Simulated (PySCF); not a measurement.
**SVWN5/def2-SVP run of CrO3 (chromic anhydride)**

Aim: the energy change on altering one bond length of CrO3 (chromic anhydride) at SVWN5/def2-SVP, from 2 runs. Input form: a Python script.

The calculation is run with PySCF 2.14.0.

1 further run of the same task is left out (set aside as unsound or not needed).

### Step 1. Starting point

The species is CrO3 (4 atoms), meant as a singlet with charge 0. SMILES: `[O]=[Cr](=[O])=[O]`. Geometry: relaxed at PBE0-D4/def2-TZVP.

Bond lengths: O1–Cr2 1.563 Å, Cr2–O3 1.563 Å, Cr2–O4 1.563 Å. Angles: O1–Cr2–O3 115.3°, O1–Cr2–O4 115.3°, O3–Cr2–O4 115.3°.

### Step 2. A single-point energy at SVWN5/def2-SVP

File input.py:

```python
from pyscf import gto, dft

mol = gto.Mole()
mol.atom = 'O -1.163680 -0.584640 0.796540; Cr 0.035750 0.194420 0.166920; O 1.408990 -0.550380 0.205610; O -0.281060 0.940610 -1.169070'
mol.spin = 0
mol.max_memory = 1860
mol.basis = 'def2-svp'
mol.charge = 0
mol.verbose = 4
mol.build()

ks = dft.RKS(mol)
ks.xc = 'svwn'
ks.grids.level = 5
ks.conv_tol = 1e-10
ks.kernel()
if not ks.converged:
    ks = ks.newton().run(ks.mo_coeff, ks.mo_occ)

e_final = ks.e_tot
print(f'total energy: {e_final:.8f} hartree')
```

On the command line:

```console
$ OMP_NUM_THREADS=1 python input.py
```

The log of the run:

```text
PySCF version 2.14.0

[INPUT] num. atoms = 4
[INPUT] num. electrons = 48
[INPUT] charge = 0
[INPUT] spin (= nelec alpha-beta = 2S) = 0
[INPUT] symmetry False subgroup None
[INPUT] Mole.unit = angstrom
[INPUT] Symbol           X                Y                Z      unit          X                Y                Z       unit  Magmom
[INPUT]  1 O     -1.163680000000  -0.584640000000   0.796540000000 AA   -2.199036496634  -1.104809481466   1.505242447261 Bohr   0.0
[INPUT]  2 Cr     0.035750000000   0.194420000000   0.166920000000 AA    0.067557708953   0.367400553138   0.315433084712 Bohr   0.0
[INPUT]  3 O      1.408990000000  -0.550380000000   0.205610000000 AA    2.662605212251  -1.040067464438   0.388546588472 Bohr   0.0
[INPUT]  4 O     -0.281060000000   0.940610000000  -1.169070000000 AA   -0.531126424570   1.777495290027  -2.209222120445 Bohr   0.0

nuclear repulsion = 233.538853055025
number of shells = 29
number of NR pGTOs = 145
number of NR cGTOs = 73
basis = def2-svp
ecp = {}

******** <class 'pyscf.dft.rks.RKS'> ********
method = RKS
initial guess = minao
damping factor = 0
level_shift factor = 0
DIIS = <class 'pyscf.scf.diis.CDIIS'>
diis_start_cycle = 1
diis_space = 8
diis_damp = 0
SCF conv_tol = 1e-10
SCF conv_tol_grad = None
SCF max_cycles = 50
direct_scf = True
direct_scf_tol = 1e-13
XC library pyscf.dft.libxc version 7.0.0
    S. Lehtola, C. Steigemann, M. J.T. Oliveira, and M. A.L. Marques.,  SoftwareX 7, 1–5 (2018)
XC functionals = svwn
    P. A. M. Dirac.,  Math. Proc. Cambridge Philos. Soc. 26, 376 (1930)
    F. Bloch.,  Z. Phys. 57, 545 (1929)
    S. H. Vosko, L. Wilk, and M. Nusair.,  Can. J. Phys. 58, 1200 (1980)
radial grids:
    Treutler-Ahlrichs [JCP 102, 346 (1995); DOI:10.1063/1.469408] (M4) radial grids

becke partition: Becke, JCP 88, 2547 (1988); DOI:10.1063/1.454033
pruning grids: <function nwchem_prune>
grids dens level: 5
symmetrized grids: False
atomic radii adjust function: <function treutler_atomic_radii_adjust>
small_rho_cutoff = 0
Set gradient conv threshold to 1e-05
Initial guess from minao.
tot grids = 174216
init E= -1266.22368982109
  HOMO = -0.442997199018913  LUMO = -0.335687718404527  gap/eV = 2.92004
cycle= 1 E= -1265.94424882573  delta_E= 0.279  |g|= 0.881  |ddm|= 3.27
  HOMO = -0.206789452842097  LUMO = -0.16118034196733  gap/eV = 1.24109
cycle= 2 E= -1260.95915721826  delta_E= 4.99  |g|= 5.34  |ddm|= 3.37
  HOMO = -0.221677349917274  LUMO = -0.145098674705257  gap/eV = 2.08381
cycle= 3 E= -1265.83729050936  delta_E= -4.88  |g|= 1.09  |ddm|=  3.3
  HOMO = -0.291883893389281  LUMO = -0.235805822344282  gap/eV = 1.52596
cycle= 4 E= -1266.06673015592  delta_E= -0.229  |g|= 0.227  |ddm|= 0.775
  HOMO = -0.281725190401708  LUMO = -0.231709133074953  gap/eV = 1.36101
cycle= 5 E= -1266.07277999078  delta_E= -0.00605  |g|= 0.115  |ddm|= 0.0749
  HOMO = -0.281774876860786  LUMO = -0.230092270362229  gap/eV = 1.40636
cycle= 6 E= -1266.07402985002  delta_E= -0.00125  |g|= 0.0722  |ddm|= 0.024
  HOMO = -0.282199083894796  LUMO = -0.229011931763244  gap/eV = 1.44730
cycle= 7 E= -1266.07471799968  delta_E= -0.000688  |g|= 0.0258  |ddm|= 0.0236
  HOMO = -0.282213655938822  LUMO = -0.228888048633959  gap/eV = 1.45106
cycle= 8 E= -1266.07478914208  delta_E= -7.11e-05  |g|= 0.0165  |ddm|= 0.0125
  HOMO = -0.282149140111296  LUMO = -0.228494060851566  gap/eV = 1.46003
cycle= 9 E= -1266.07483210567  delta_E= -4.3e-05  |g|= 0.000465  |ddm|= 0.00713
  HOMO = -0.282139570223199  LUMO = -0.228474559497649  gap/eV = 1.46030
cycle= 10 E= -1266.07483209101  delta_E= 1.47e-08  |g|= 0.000513  |ddm|= 0.00047
  HOMO = -0.282139267785209  LUMO = -0.228476392829818  gap/eV = 1.46024
cycle= 11 E= -1266.07483213076  delta_E= -3.98e-08  |g|= 0.000245  |ddm|= 0.000352
  HOMO = -0.282139220384468  LUMO = -0.228480769146155  gap/eV = 1.46012
cycle= 12 E= -1266.07483214078  delta_E= -1e-08  |g|= 5.03e-06  |ddm|= 0.000119
  HOMO = -0.282138925007877  LUMO = -0.228480357897384  gap/eV = 1.46012
cycle= 13 E= -1266.07483214079  delta_E= -1.18e-11  |g|= 2.49e-06  |ddm|= 4.52e-06
  HOMO = -0.282139332175881  LUMO = -0.228481233485055  gap/eV = 1.46011
Extra cycle  E= -1266.07483214074  delta_E= 5.23e-11  |g|= 1.81e-05  |ddm|= 9.23e-06
converged SCF energy = -1266.07483214074
total energy: -1266.07483214 hartree
```

Run time: 9.6 s. Hardware: 1 thread of Arm Neoverse V2, shared host; peak memory 0.24 GiB.

### Step 3. The distorted shape

File input.py:

```python
from pyscf import gto, dft

molecule = gto.M(
    atom='O -1.343603 -0.701504 0.890987; Cr 0.035750 0.194420 0.166920; O 1.408990 -0.550380 0.205610; O -0.281060 0.940610 -1.169070',
    max_memory=1860,
    verbose=4,
    basis='def2-svp',
    spin=0,
)

mf = dft.RKS(molecule, xc='svwn')
mf.grids.level = 5
mf.conv_tol = 1e-10
mf.kernel()
if not mf.converged:
    mf = mf.newton().run(mf.mo_coeff, mf.mo_occ)

etot = mf.e_tot
print(f'total energy: {etot:.8f} hartree')
```

On the command line:

```console
$ OMP_NUM_THREADS=1 python input.py
```

The log of the run:

```text
PySCF version 2.14.0

[INPUT] num. atoms = 4
[INPUT] num. electrons = 48
[INPUT] charge = 0
[INPUT] spin (= nelec alpha-beta = 2S) = 0
[INPUT] symmetry False subgroup None
[INPUT] Mole.unit = angstrom
[INPUT] Symbol           X                Y                Z      unit          X                Y                Z       unit  Magmom
[INPUT]  1 O     -1.343603000000  -0.701504000000   0.890987000000 AA   -2.539041690144  -1.325650435287   1.683721410548 Bohr   0.0
[INPUT]  2 Cr     0.035750000000   0.194420000000   0.166920000000 AA    0.067557708953   0.367400553138   0.315433084712 Bohr   0.0
[INPUT]  3 O      1.408990000000  -0.550380000000   0.205610000000 AA    2.662605212251  -1.040067464438   0.388546588472 Bohr   0.0
[INPUT]  4 O     -0.281060000000   0.940610000000  -1.169070000000 AA   -0.531126424570   1.777495290027  -2.209222120445 Bohr   0.0

nuclear repulsion = 223.2445002016
number of shells = 29
number of NR pGTOs = 145
number of NR cGTOs = 73
basis = def2-svp
ecp = {}

******** <class 'pyscf.dft.rks.RKS'> ********
method = RKS
initial guess = minao
damping factor = 0
level_shift factor = 0
DIIS = <class 'pyscf.scf.diis.CDIIS'>
diis_start_cycle = 1
diis_space = 8
diis_damp = 0
SCF conv_tol = 1e-10
SCF conv_tol_grad = None
SCF max_cycles = 50
direct_scf = True
direct_scf_tol = 1e-13
XC library pyscf.dft.libxc version 7.0.0
    S. Lehtola, C. Steigemann, M. J.T. Oliveira, and M. A.L. Marques.,  SoftwareX 7, 1–5 (2018)
XC functionals = svwn
    P. A. M. Dirac.,  Math. Proc. Cambridge Philos. Soc. 26, 376 (1930)
    F. Bloch.,  Z. Phys. 57, 545 (1929)
    S. H. Vosko, L. Wilk, and M. Nusair.,  Can. J. Phys. 58, 1200 (1980)
radial grids:
    Treutler-Ahlrichs [JCP 102, 346 (1995); DOI:10.1063/1.469408] (M4) radial grids

becke partition: Becke, JCP 88, 2547 (1988); DOI:10.1063/1.454033
pruning grids: <function nwchem_prune>
grids dens level: 5
symmetrized grids: False
atomic radii adjust function: <function treutler_atomic_radii_adjust>
small_rho_cutoff = 0
Set gradient conv threshold to 1e-05
[... 1 set-up line as earlier in the session ...]
tot grids = 174216
init E= -1266.0324578848
  HOMO = -0.412885698989521  LUMO = -0.338794521976621  gap/eV = 2.01612
cycle= 1 E= -1265.91677249118  delta_E= 0.116  |g|= 0.855  |ddm|= 3.18
  HOMO = -0.208995298129545  LUMO = -0.174345918412182  gap/eV = 0.94286
cycle= 2 E= -1258.38218264153  delta_E= 7.53  |g|= 5.91  |ddm|= 3.65
  HOMO = -0.217146704171353  LUMO = -0.166663635392975  gap/eV = 1.37371
cycle= 3 E= -1265.76383643448  delta_E= -7.38  |g|= 1.04  |ddm|= 3.62
  HOMO = -0.225902100982497  LUMO = -0.223890821095883  gap/eV = 0.05473
cycle= 4 E= -1265.33283937361  delta_E= 0.431  |g|= 1.92  |ddm|= 1.78
  HOMO = -0.28121475311998  LUMO = -0.25363146084732  gap/eV = 0.75058
cycle= 5 E= -1265.98062158432  delta_E= -0.648  |g|= 0.607  |ddm|= 1.27
  HOMO = -0.249037406102879  LUMO = -0.239254313826089  gap/eV = 0.26621
cycle= 6 E= -1265.91037664489  delta_E= 0.0702  |g|= 0.829  |ddm|= 0.621
  HOMO = -0.254675711728771  LUMO = -0.242771995098082  gap/eV = 0.32392
cycle= 7 E= -1265.96307282268  delta_E= -0.0527  |g|= 0.645  |ddm|= 0.127
  HOMO = -0.256289115677811  LUMO = -0.241403181742689  gap/eV = 0.40507
cycle= 8 E= -1265.99242501718  delta_E= -0.0294  |g|= 0.501  |ddm|= 0.0811
  HOMO = -0.265413826709313  LUMO = -0.239728149317018  gap/eV = 0.69894
cycle= 9 E= -1266.03640420184  delta_E= -0.044  |g|= 0.115  |ddm|= 0.251
  HOMO = -0.270921911155894  LUMO = -0.238818907730405  gap/eV = 0.87357
cycle= 10 E= -1266.03529599789  delta_E= 0.00111  |g|= 0.138  |ddm|= 0.147
  HOMO = -0.26707197906453  LUMO = -0.239106592259619  gap/eV = 0.76098
cycle= 11 E= -1266.03902312131  delta_E= -0.00373  |g|= 0.00536  |ddm|= 0.0776
  HOMO = -0.266901422591517  LUMO = -0.239169167917829  gap/eV = 0.75463
cycle= 12 E= -1266.03902905795  delta_E= -5.94e-06  |g|= 0.000695  |ddm|= 0.00437
  HOMO = -0.266935040336739  LUMO = -0.239217004137658  gap/eV = 0.75425
cycle= 13 E= -1266.03902886599  delta_E= 1.92e-07  |g|= 0.00122  |ddm|= 0.000578
  HOMO = -0.266940833979841  LUMO = -0.239194084950867  gap/eV = 0.75503
cycle= 14 E= -1266.03902915497  delta_E= -2.89e-07  |g|= 0.000161  |ddm|= 0.000647
  HOMO = -0.266945264434607  LUMO = -0.239193604958326  gap/eV = 0.75516
cycle= 15 E= -1266.03902915956  delta_E= -4.59e-09  |g|= 2.61e-05  |ddm|= 7.15e-05
  HOMO = -0.266946048490029  LUMO = -0.239193462079428  gap/eV = 0.75519
cycle= 16 E= -1266.03902915972  delta_E= -1.56e-10  |g|= 2.89e-06  |ddm|= 1.79e-05
  HOMO = -0.266945934544361  LUMO = -0.239193433087537  gap/eV = 0.75518
cycle= 17 E= -1266.03902915971  delta_E= 5.91e-12  |g|= 1.07e-06  |ddm|= 2.78e-06
  HOMO = -0.266946196325883  LUMO = -0.239193318518971  gap/eV = 0.75519
Extra cycle  E= -1266.03902915968  delta_E= 3.64e-11  |g|= 1.27e-05  |ddm|= 8.36e-06
converged SCF energy = -1266.03902915968
total energy: -1266.03902916 hartree
```

Wall time 15 s (1 thread of Arm Neoverse V2, shared host); peak memory 0.24 GiB.

### Step 4. Summary of results

Level: SVWN5/def2-SVP.

| quantity | value |
| --- | --- |
| first shape: total energy | -1266.07483 Eh |
| first shape: dipole moment | 2.64 D |
| first shape: HOMO energy | -7.68 eV |
| first shape: LUMO energy | -6.22 eV |
| first shape: HOMO–LUMO gap | 1.46 eV |
| distorted shape: total energy | -1266.03903 Eh |
| distorted shape: dipole moment | 2.88 D |
| distorted shape: HOMO energy | -7.26 eV |
| distorted shape: LUMO energy | -6.51 eV |
| distorted shape: HOMO–LUMO gap | 0.76 eV |
| energy change with the O1–Cr2 bond stretched from 1.563 to 1.797 Å | 0.974 eV |

In words: With the O1–Cr2 bond stretched from 1.563 to 1.797 Å the energy rises by 0.97 eV (22.5 kcal/mol). The first shape isn't relaxed at this level, so the change isn't measured from a minimum.
